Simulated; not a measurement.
# AlCu3: a listed cell, distorted in several ways

A set of self-consistent runs on AlCu3 under random distortions, further strains and shifts, swapped elements, distortions that keep the symmetry, other functionals, to map its energy surface near the listed cell.

Method: DFT PBE, scalar-relativistic, plane waves, PAW.

### Step 1. The system as given

Symmetry: Fm-3m, No. 225, cubic system. Conventional cell: a = 5.776 Å, b = 5.776 Å, c = 5.776 Å, α = 90.00°, β = 90.00°, γ = 90.00°. Al (site symmetry m-3m) is surrounded by 8 Cu at 2.50 Å. Around Cu (site symmetry m-3m) lie 8 Cu at 2.50 Å. Around Cu (site symmetry -43m) lie 4 Al at 2.50 Å and 4 Cu at 2.50 Å.

As a file:

```cif
data_structure
_symmetry_space_group_name_H-M 'P 1'
_symmetry_Int_Tables_number 1
_cell_length_a 4.0843
_cell_length_b 4.0843
_cell_length_c 4.0843
_cell_angle_alpha 60.000
_cell_angle_beta 60.000
_cell_angle_gamma 60.000
_cell_volume 48.18
loop_
_atom_site_label
_atom_site_type_symbol
_atom_site_fract_x
_atom_site_fract_y
_atom_site_fract_z
_atom_site_occupancy
Al1 Al 0.00000 0.00000 0.00000 1
Cu1 Cu 0.50000 0.50000 0.50000 1
Cu2 Cu 0.25000 0.25000 0.25000 1
Cu3 Cu 0.75000 0.75000 0.75000 1
```

The structure comes from the Materials Project (structure only).

### Step 2. One element swapped, cell strained: Cu → Ti, first probe

Against the listed cell: Ti takes all sites of Cu, and lengths are scaled by 1.097 as a first guess of the size; strain xx, yy, zz, yz, xz, xy = -3.0, -3.0, -3.0, +0.0, +0.0, +0.0 %.

Input file input.yaml:

```yaml
crystal:
  lattice:
    - [0.0, 3.0756046968, 3.0756046968]
    - [3.0756046968, 0.0, 3.0756046968]
    - [3.0756046968, 3.0756046968, 0.0]
  atoms:
    - { symbol: Al, position: [0.0, 0.0, 0.0] }
    - { symbol: Ti, position: [0.5, 0.5, 0.5] }
    - { symbol: Ti, position: [0.25, 0.25, 0.25] }
    - { symbol: Ti, position: [0.75, 0.75, 0.75] }
basis:
  ecutwfc: 420
kpoints:
  mp_grid: { grid: [6, 6, 6] }
hamiltonian:
  xc: pbe
scf:
  occupations: { method: gaussian, width: 0.1 }
output:
  forces: true
  stress: true
  eigenvalues: true
```

What it wrote, shortened:

```text
Warning: RAYON_NUM_THREADS=1 ignored (pool sized by the plan → 1); use --threads N
[...]
Pseudopotentials: kind: paw
Pseudopotential: Al, paw, valence charge 3, recommended cutoff 420 eV (normal), Al.paw
Pseudopotential: Ti, paw, valence charge 12, recommended cutoff 420 eV (normal), Ti.paw
Functional definition: PBE
[...]
Crystal: 4 atoms, lattice volume = 58.186 Å³
Basis set: ecut = 420 eV, 1139 PW (Γ), exchange–correlation on 60×60×60 points (8 copies of the dense FFT grid, shifted against one another)
Bands: 24, of which v1, the nominal top of the filled ones, is band 20 counted from 1 (19 counted from 0)
Symmetry: 48 space group operations
Space group: Fm-3m (ITA 225), of the structure as read, at distance tolerance 3.9e-5 Å
k-points: 16 of 216
[...]
SCF iter   1: F=—  HF=-8036.604155 eV  |F-HF|=—  |Δ(HF+E_count)|=         —  Δρ=1.16e-2  dr2=1.37e-1  ethr=1.77e-3  ⟨swp⟩=4.3  Hψ=1597  notcnv=0
[...]
SCF iter   6: F=-8036.592234 eV  HF=-8036.592234 eV  |F-HF|=3.92e-9  |Δ(HF+E_count)|=   2.09e-7  Δρ=8.58e-6  dr2=3.22e-8  ethr=2.56e-10  ⟨swp⟩=5.1  Hψ=1473  notcnv=0
[...]
SCF converged after 6 iterations
Free energy (F): -8036.592234 eV
[...]
E sigma→0 (E₀):  -8036.576635 eV
Entropy (-TS):   -0.031197 eV (-7.799 meV/atom)
Fermi energy:    14.202494 eV
[...]
--- Forces (eV/Å), atoms counted from 1 ---
  atom   1  Al    -0.00000000    -0.00000000     0.00000000
  atom   2  Ti     0.00000000    -0.00000000     0.00000000
  atom   3  Ti    -0.00000000     0.00000000    -0.00000000
  atom   4  Ti    -0.00000000    -0.00000000    -0.00000000
[...]
--- Stress (GPa, compression-positive) ---
       20.140019       0.000000       0.000000
       -0.000000      20.140019       0.000000
        0.000000       0.000000      20.140019
  P = ⅓ Tr σ = 20.1400 GPa (201.400 kbar)
--- Band table (eV; the first three rows and the last of 16) ---
  k-point 0: bands = ["-42.0583", "-41.9086", "-41.6747", "-18.4209", "-18.4209", "-18.4209", "-18.3647", "-18.3647", "-18.3647", "-17.8658", "-17.8658", "-17.8658", "6.2432", "12.1220", "12.1220", "12.2564", "12.2564", "12.2564", "14.2644", "14.2644", "14.2644", "16.8665", "16.8665", "16.8665"]
[...]
```

Run time: 0.84 s. Hardware: 1 thread of an x86-64 CPU, shared host; peak memory 0.37 GiB.

### Step 3. Substitution of an element, cell strained: Cu → Ti

Changes to input.yaml since step 2:

```diff
@@ -13,3 +13,3 @@
 kpoints:
-  mp_grid: { grid: [6, 6, 6] }
+  mp_grid: { grid: [12, 12, 12] }
 hamiltonian:
```

What it wrote, shortened:

```text
Warning: RAYON_NUM_THREADS=1 ignored (pool sized by the plan → 1); use --threads N
[...]
[... 4 set-up lines as earlier in the session ...]
[...]
Crystal: 4 atoms, lattice volume = 58.186 Å³
Basis set: ecut = 420 eV, 1139 PW (Γ), exchange–correlation on 60×60×60 points (8 copies of the dense FFT grid, shifted against one another)
Bands: 24, of which v1, the nominal top of the filled ones, is band 20 counted from 1 (19 counted from 0)
[... 2 set-up lines as earlier in the session ...]
k-points: 72 of 1728
[...]
SCF iter   1: F=—  HF=-8036.589828 eV  |F-HF|=—  |Δ(HF+E_count)|=         —  Δρ=1.14e-2  dr2=1.35e-1  ethr=1.77e-3  ⟨swp⟩=4.1  Hψ=7197  notcnv=0
[...]
SCF iter   6: F=-8036.578036 eV  HF=-8036.578036 eV  |F-HF|=5.55e-10  |Δ(HF+E_count)|=   1.52e-7  Δρ=9.16e-6  dr2=2.93e-8  ethr=2.56e-10  ⟨swp⟩=5.2  Hψ=6603  notcnv=0
[...]
SCF converged after 6 iterations
Free energy (F): -8036.578036 eV
[...]
E sigma→0 (E₀):  -8036.559121 eV
Entropy (-TS):   -0.037831 eV (-9.458 meV/atom)
Fermi energy:    14.199042 eV
[...]
--- Forces (eV/Å), atoms counted from 1 ---
  atom   1  Al    -0.00000000    -0.00000000    -0.00000000
  atom   2  Ti     0.00000000    -0.00000000    -0.00000000
  atom   3  Ti    -0.00000000    -0.00000000     0.00000000
  atom   4  Ti     0.00000000     0.00000000     0.00000000
[...]
--- Stress (GPa, compression-positive) ---
       20.252379      -0.000000       0.000000
        0.000000      20.252379       0.000000
       -0.000000      -0.000000      20.252379
  P = ⅓ Tr σ = 20.2524 GPa (202.524 kbar)
--- Band table (eV; the first three rows and the last of 72) ---
[... band rows left out ...]
[...]
```

Wall time 2.5 s (1 thread of an x86-64 CPU, shared host); peak memory 0.43 GiB.

### Step 4. A change within the space group

What differs from the listed cell: strain xx, yy, zz, yz, xz, xy = -0.8, -0.8, -0.8, +0.0, +0.0, +0.0 %.

Input file input.yaml:

```yaml
crystal:
  lattice:
    - [0.0, 2.8657733034, 2.8657733034]
    - [2.8657733034, 0.0, 2.8657733034]
    - [2.8657733034, 2.8657733034, 0.0]
  atoms:
    - { symbol: Al, position: [0.0, 0.0, 0.0] }
    - { symbol: Cu, position: [0.5, 0.5, 0.5] }
    - { symbol: Cu, position: [0.25, 0.25, 0.25] }
    - { symbol: Cu, position: [0.75, 0.75, 0.75] }
basis:
  ecutwfc: 420
kpoints:
  mp_grid: { grid: [12, 12, 12] }
hamiltonian:
  xc: pbe
scf:
  occupations: { method: gaussian, width: 0.1 }
output:
  forces: true
  stress: true
  eigenvalues: true
  populations: true
```

What it wrote, shortened:

```text
Warning: RAYON_NUM_THREADS=1 ignored (pool sized by the plan → 1); use --threads N
[...]
[... 2 set-up lines as earlier in the session ...]
Pseudopotential: Cu, paw, valence charge 19, recommended cutoff 420 eV (normal), Cu.paw
[... 1 set-up line as earlier in the session ...]
[...]
Crystal: 4 atoms, lattice volume = 47.071 Å³
Basis set: ecut = 420 eV, 941 PW (Γ), exchange–correlation on 60×60×60 points (8 copies of the dense FFT grid, shifted against one another)
Bands: 36, of which v1, the nominal top of the filled ones, is band 30 counted from 1 (29 counted from 0)
[... 1 set-up line as earlier in the session ...]
Space group: Fm-3m (ITA 225), of the structure as read, at distance tolerance 3.6e-5 Å
k-points: 72 of 1728
[...]
SCF iter   1: F=—  HF=-20413.617290 eV  |F-HF|=—  |Δ(HF+E_count)|=         —  Δρ=4.31e-3  dr2=6.31e-3  ethr=1.77e-3  ⟨swp⟩=5.2  Hψ=8932  notcnv=0  defer=3
[...]
SCF converged after 7 iterations
Free energy (F): -20413.616454 eV
[...]
E sigma→0 (E₀):  -20413.613958 eV
Entropy (-TS):   -0.004993 eV (-1.248 meV/atom)
Fermi energy:    15.876760 eV
[...]
--- Forces (eV/Å), atoms counted from 1 ---
  atom   1  Al    -0.00000000    -0.00000000     0.00000000
  atom   2  Cu     0.00000000    -0.00000000     0.00000000
  atom   3  Cu    -0.00000000    -0.00000000     0.00000000
  atom   4  Cu    -0.00000000     0.00000000    -0.00000000
[...]
--- Stress (GPa, compression-positive) ---
        9.804609      -0.000000      -0.000000
        0.000000       9.804609      -0.000000
        0.000000       0.000000       9.804609
  P = ⅓ Tr σ = 9.8046 GPa (98.046 kbar)
--- Band table (eV; the first three rows and the last of 72) ---
[...]
--- Löwdin populations: 4 sites ---
  site symbol       q [e]
     0     Al      4.0982
     1     Cu     18.5349
     2     Cu     18.4706
     3     Cu     18.4706
  spilling = 0.007094 (of n_electrons = 60.000000)
```

Run time: 3.9 s. Hardware: 1 thread of an x86-64 CPU, shared host; peak memory 0.42 GiB.

By site:

| atom | Löwdin electrons |
| --- | --- |
| Al1 | 4.10 |
| Cu2 | 18.54 |
| Cu3 | 18.47 |
| Cu4 | 18.47 |

The Löwdin counts miss 0.43 of the 60 electrons, which the atomic orbitals do not span, so they are no charges.

### Step 5. A distortion that keeps the symmetry

What differs from the listed cell: strain xx, yy, zz, yz, xz, xy = -3.8, -3.8, -3.8, +0.0, +0.0, +0.0 %.

Changes to input.yaml since step 4:

```diff
@@ -2,5 +2,5 @@
   lattice:
-    - [0.0, 2.8657733034, 2.8657733034]
-    - [2.8657733034, 0.0, 2.8657733034]
-    - [2.8657733034, 2.8657733034, 0.0]
+    - [0.0, 2.7775445677, 2.7775445677]
+    - [2.7775445677, 0.0, 2.7775445677]
+    - [2.7775445677, 2.7775445677, 0.0]
   atoms:
@@ -22,2 +22 @@
   eigenvalues: true
-  populations: true
```

What it wrote, shortened:

```text
Warning: RAYON_NUM_THREADS=1 ignored (pool sized by the plan → 1); use --threads N
[...]
[... 4 set-up lines as earlier in the session ...]
[...]
Crystal: 4 atoms, lattice volume = 42.856 Å³
Basis set: ecut = 420 eV, 869 PW (Γ), exchange–correlation on 54×54×54 points (8 copies of the dense FFT grid, shifted against one another)
Bands: 36, of which v1, the nominal top of the filled ones, is band 30 counted from 1 (29 counted from 0)
[... 1 set-up line as earlier in the session ...]
Space group: Fm-3m (ITA 225), of the structure as read, at distance tolerance 3.5e-5 Å
k-points: 72 of 1728
[...]
SCF iter   1: F=—  HF=-20413.111191 eV  |F-HF|=—  |Δ(HF+E_count)|=         —  Δρ=3.44e-3  dr2=2.99e-3  ethr=1.77e-3  ⟨swp⟩=5.3  Hψ=9103  notcnv=0  defer=10
[...]
SCF iter   7: F=-20413.111020 eV  HF=-20413.111021 eV  |F-HF|=3.31e-8  |Δ(HF+E_count)|=   3.97e-8  Δρ=7.46e-6  dr2=1.28e-8  ethr=1.67e-10  ⟨swp⟩=3.0  Hψ=9553  notcnv=0
[...]
SCF converged after 7 iterations
Free energy (F): -20413.111020 eV
[...]
E sigma→0 (E₀):  -20413.108340 eV
Entropy (-TS):   -0.005361 eV (-1.340 meV/atom)
Fermi energy:    17.843912 eV
[...]
--- Forces (eV/Å), atoms counted from 1 ---
  atom   1  Al    -0.00000000     0.00000000    -0.00000000
  atom   2  Cu     0.00000000    -0.00000000    -0.00000000
  atom   3  Cu    -0.00000000     0.00000000    -0.00000000
  atom   4  Cu     0.00000000     0.00000000    -0.00000000
[...]
--- Stress (GPa, compression-positive) ---
       30.283489      -0.000000       0.000000
       -0.000000      30.283489       0.000000
       -0.000000       0.000000      30.283489
  P = ⅓ Tr σ = 30.2835 GPa (302.835 kbar)
--- Band table (eV; the first three rows and the last of 72) ---
[...]
```

Wall time 4.7 s (1 thread of an x86-64 CPU, shared host); peak memory 0.43 GiB.

### Step 6. A random distortion, cell strained

Against the listed cell: strain xx, yy, zz, yz, xz, xy = +0.6, +0.4, -0.1, -3.0, -1.0, -1.8 %; atoms moved by 0.25 Å root mean square, at most 0.38 Å.

Input file input.yaml:

```yaml
crystal:
  lattice:
    - [-0.0799690243, 2.8122873399, 2.799695612]
    - [2.8776719087, -0.1390577291, 2.8587843168]
    - [2.8528061341, 2.8465102701, -0.1141919545]
  atoms:
    - { symbol: Al, position: [-0.0218489473, 0.0071675628, 0.0464056406] }
    - { symbol: Cu, position: [0.4476023462, 0.4950952403, 0.535586776] }
    - { symbol: Cu, position: [0.2784642269, 0.2445065998, 0.2772592453] }
    - { symbol: Cu, position: [0.795780643, 0.7532323284, 0.6407466068] }
basis:
  ecutwfc: 420
kpoints:
  mp_grid: { grid: [12, 12, 12] }
hamiltonian:
  xc: pbe
scf:
  occupations: { method: gaussian, width: 0.1 }
output:
  forces: true
  stress: true
  eigenvalues: true
```

What it wrote, shortened:

```text
Warning: RAYON_NUM_THREADS=1 ignored (pool sized by the plan → 1); use --threads N
[...]
[... 4 set-up lines as earlier in the session ...]
[...]
Crystal: 4 atoms, lattice volume = 48.553 Å³
Basis set: ecut = 420 eV, 935 PW (Γ), exchange–correlation on 54×60×54 points (8 copies of the dense FFT grid, shifted against one another)
Bands: 36, of which v1, the nominal top of the filled ones, is band 30 counted from 1 (29 counted from 0)
Symmetry: 1 space group operations
Space group: P1 (ITA 1), of the structure as read, at distance tolerance 3.6e-5 Å
k-points: 868 of 1728 (time reversal used)
[...]
SCF iter   9: F=-20412.193894 eV  HF=-20412.193894 eV  |F-HF|=2.84e-8  |Δ(HF+E_count)|=   2.74e-8  Δρ=1.52e-5  dr2=7.50e-8  ethr=1.67e-10  ⟨swp⟩=7.2  Hψ=132868  notcnv=0
[...]
SCF converged after 9 iterations
Free energy (F): -20412.193894 eV
[...]
E sigma→0 (E₀):  -20412.191260 eV
Entropy (-TS):   -0.005268 eV (-1.317 meV/atom)
Fermi energy:    15.331591 eV
[...]
--- Forces (eV/Å), atoms counted from 1 ---
  atom   1  Al    -2.89686071    -2.11780843     2.78071993
  atom   2  Cu    -0.17499614     1.86498086     1.54951408
  atom   3  Cu    -0.55324076    -1.44402298    -1.47706587
  atom   4  Cu     3.62514013     1.69687456    -2.85319935
[...]
--- Stress (GPa, compression-positive) ---
       17.337794       8.687955      -3.619269
        8.687955      22.491573       4.927839
       -3.619269       4.927839      19.606231
  P = ⅓ Tr σ = 19.8119 GPa (198.119 kbar)
--- Band table (eV; the first three rows and the last of 868) ---
[...]
```

It took 70 s on 1 thread of an x86-64 CPU, shared host; peak memory 1.3 GiB.

### Step 7. A change within a subgroup

The change: strain xx, yy, zz, yz, xz, xy = +1.6, +4.6, +4.6, +0.0, -1.2, +0.0 %; atoms moved by 0.25 Å root mean square, at most 0.36 Å.

Input file input.yaml:

```yaml
crystal:
  lattice:
    - [-0.0349738131, 3.0197331692, 3.0216681365]
    - [2.8990720701, 0.0, 2.9866943235]
    - [2.9340458831, 3.0197331692, -0.0349738131]
  atoms:
    - { symbol: Al, position: [0.0544161566, -0.0368485405, -0.0544161566] }
    - { symbol: Cu, position: [0.4157412693, 0.5236311955, 0.5842587307] }
    - { symbol: Cu, position: [0.2400346484, 0.2814953112, 0.2101920743] }
    - { symbol: Cu, position: [0.7898079257, 0.7317220338, 0.7599653516] }
basis:
  ecutwfc: 420
kpoints:
  mp_grid: { grid: [10, 10, 10] }
hamiltonian:
  xc: pbe
scf:
  occupations: { method: gaussian, width: 0.1 }
output:
  forces: true
  stress: true
  eigenvalues: true
  populations: true
```

What it wrote, shortened:

```text
Warning: RAYON_NUM_THREADS=1 ignored (pool sized by the plan → 1); use --threads N
[...]
[... 4 set-up lines as earlier in the session ...]
[...]
Crystal: 4 atoms, lattice volume = 53.537 Å³
Basis set: ecut = 420 eV, 1029 PW (Γ), exchange–correlation on 60×60×60 points (8 copies of the dense FFT grid, shifted against one another)
Bands: 36, of which v1, the nominal top of the filled ones, is band 30 counted from 1 (29 counted from 0)
Symmetry: 2 space group operations
Space group: Cm (ITA 8), of the structure as read, at distance tolerance 3.8e-5 Å
k-points: 282 of 1000 (time reversal used)
[...]
SCF converged after 7 iterations
Free energy (F): -20412.588809 eV
[...]
E sigma→0 (E₀):  -20412.585572 eV
Entropy (-TS):   -0.006475 eV (-1.619 meV/atom)
Fermi energy:    13.438028 eV
[...]
--- Forces (eV/Å), atoms counted from 1 ---
  atom   1  Al     2.16992114     0.00000000     0.83679222
  atom   2  Cu    -3.29385371    -0.00000000     2.39598072
  atom   3  Cu     0.56195501     1.76351537    -1.61638733
  atom   4  Cu     0.56195501    -1.76351537    -1.61638733
[...]
--- Stress (GPa, compression-positive) ---
        5.765303      -0.000000      -2.976389
       -0.000000       4.826730      -0.000000
       -2.976389      -0.000000       3.814386
  P = ⅓ Tr σ = 4.8021 GPa (48.021 kbar)
--- Band table (eV; the first three rows and the last of 282) ---
[...]
--- Löwdin populations: 4 sites ---
  site symbol       q [e]
     0     Al      4.0491
     1     Cu     18.5461
     2     Cu     18.4972
     3     Cu     18.4972
  spilling = 0.006840 (of n_electrons = 60.000000)
```

It took 28 s on 1 thread of an x86-64 CPU, shared host; peak memory 0.67 GiB.

Per atom:

| atom | Löwdin electrons |
| --- | --- |
| Al1 | 4.05 |
| Cu2 | 18.55 |
| Cu3 | 18.50 |
| Cu4 | 18.50 |

The Löwdin counts miss 0.41 of the 60 electrons, which the atomic orbitals do not span, so they are no charges.

### Step 8. Functional and cell changed: r2SCAN

Against the listed cell: strain xx, yy, zz, yz, xz, xy = +3.7, +3.7, +3.7, +0.0, +0.0, +0.0 %.

Input file input.yaml:

```yaml
crystal:
  lattice:
    - [0.0, 2.9952717161, 2.9952717161]
    - [2.9952717161, 0.0, 2.9952717161]
    - [2.9952717161, 2.9952717161, 0.0]
  atoms:
    - { symbol: Al, position: [0.0, 0.0, 0.0] }
    - { symbol: Cu, position: [0.5, 0.5, 0.5] }
    - { symbol: Cu, position: [0.25, 0.25, 0.25] }
    - { symbol: Cu, position: [0.75, 0.75, 0.75] }
basis:
  ecutwfc: 500
kpoints:
  mp_grid: { grid: [12, 12, 12] }
hamiltonian:
  xc: r2scan
scf:
  occupations: { method: gaussian, width: 0.1 }
output:
  forces: true
  stress: true
  eigenvalues: true
```

What it wrote, shortened:

```text
Warning: RAYON_NUM_THREADS=1 ignored (pool sized by the plan → 1); use --threads N
[...]
[... 1 set-up line as earlier in the session ...]
Pseudopotential: Al, paw, valence charge 3, recommended cutoff 500 eV (meta_gga), Al.paw
Pseudopotential: Cu, paw, valence charge 19, recommended cutoff 500 eV (meta_gga), Cu.paw
Functional definition: r2SCAN
[...]
Crystal: 4 atoms, lattice volume = 53.745 Å³
Basis set: ecut = 500 eV, 1363 PW (Γ), exchange–correlation on 128×128×128 points (64 copies of the dense FFT grid, shifted against one another)
Bands: 36, of which v1, the nominal top of the filled ones, is band 30 counted from 1 (29 counted from 0)
[... 1 set-up line as earlier in the session ...]
Space group: Fm-3m (ITA 225), of the structure as read, at distance tolerance 3.8e-5 Å
k-points: 72 of 1728
[...]
SCF iter   1: F=—  HF=-20434.699619 eV  |F-HF|=—  |Δ(HF+E_count)|=         —  Δρ=3.79e-2  dr2=4.79e-1  dr2_τ=6.26e-3  ethr=1.77e-3  ⟨swp⟩=5.2  Hψ=8938  notcnv=0  defer=7
[...]
SCF iter  10: F=-20434.625304 eV  HF=-20434.625304 eV  |F-HF|=1.63e-9  |Δ(HF+E_count)|=   1.08e-8  Δρ=1.03e-6  dr2=5.32e-10  dr2_τ=4.55e-11  ethr=1.67e-10  ⟨swp⟩=7.2  Hψ=8490  notcnv=0
[...]
SCF converged after 10 iterations
Free energy (F): -20434.625304 eV
[...]
E sigma→0 (E₀):  -20434.622866 eV
Entropy (-TS):   -0.004876 eV (-1.219 meV/atom)
Fermi energy:    13.219338 eV
[...]
--- Forces (eV/Å), atoms counted from 1 ---
  atom   1  Al    -0.00000000    -0.00000000     0.00000000
  atom   2  Cu     0.00000000    -0.00000000     0.00000000
  atom   3  Cu    -0.00000000    -0.00000000    -0.00000000
  atom   4  Cu     0.00000000     0.00000000    -0.00000000
[...]
--- Stress (GPa, compression-positive) ---
      -12.488080       0.000000      -0.000000
        0.000000     -12.488080       0.000000
        0.000000      -0.000000     -12.488080
  P = ⅓ Tr σ = -12.4881 GPa (-124.881 kbar)
--- Band table (eV; the first three rows and the last of 72) ---
[...]
```

It took 9.9 s on 1 thread of an x86-64 CPU, shared host; peak memory 0.62 GiB.

### Step 9. All points side by side

| step | case | energy (meV/atom) | pressure (GPa) | largest force (eV/Å) | gap on the mesh (eV) |
| --- | --- | --- | --- | --- | --- |
|  | listed cell, run earlier | 0 | 5.9 | 0.00 | 0.00 |
| 3 | substitution of an element, cell strained: Cu → Ti | n/a | 20.3 | 0.00 | 0.00 |
| 4 | a change within the space group | +13.5 | 9.8 | 0.00 | 0.00 |
| 5 | a distortion that keeps the symmetry | +139.9 | 30.3 | 0.00 | 0.00 |
| 6 | a random distortion, cell strained | +369.1 | 19.8 | 4.92 | 0.00 |
| 7 | a change within a subgroup | +270.6* | 4.8 | 4.07 | 0.00 |
| 8 | functional and cell changed: r2SCAN | n/a | -12.5 | 0.00 | 0.00 |

Energies are counted from the listed cell, with the smearing taken to zero; a star marks another k mesh, which can shift energies by itself, so starred rows don't rank against the others. Other atoms or functionals have another zero of energy (n/a). A gap of 0.00 means none on the mesh at this level.

In words: At the listed geometry the pressure is 5.9 GPa and the largest force 0.00 eV/Å: not this functional's equilibrium. The comparable points lie above the listed cell. The costliest is step 6, at 369 meV/atom. Among the distorted cells of the listed formula and level the largest force, 4.92 eV/Å, acts on Cu4 in step 6. The distorted cells of the listed formula and level show no gap on the mesh.
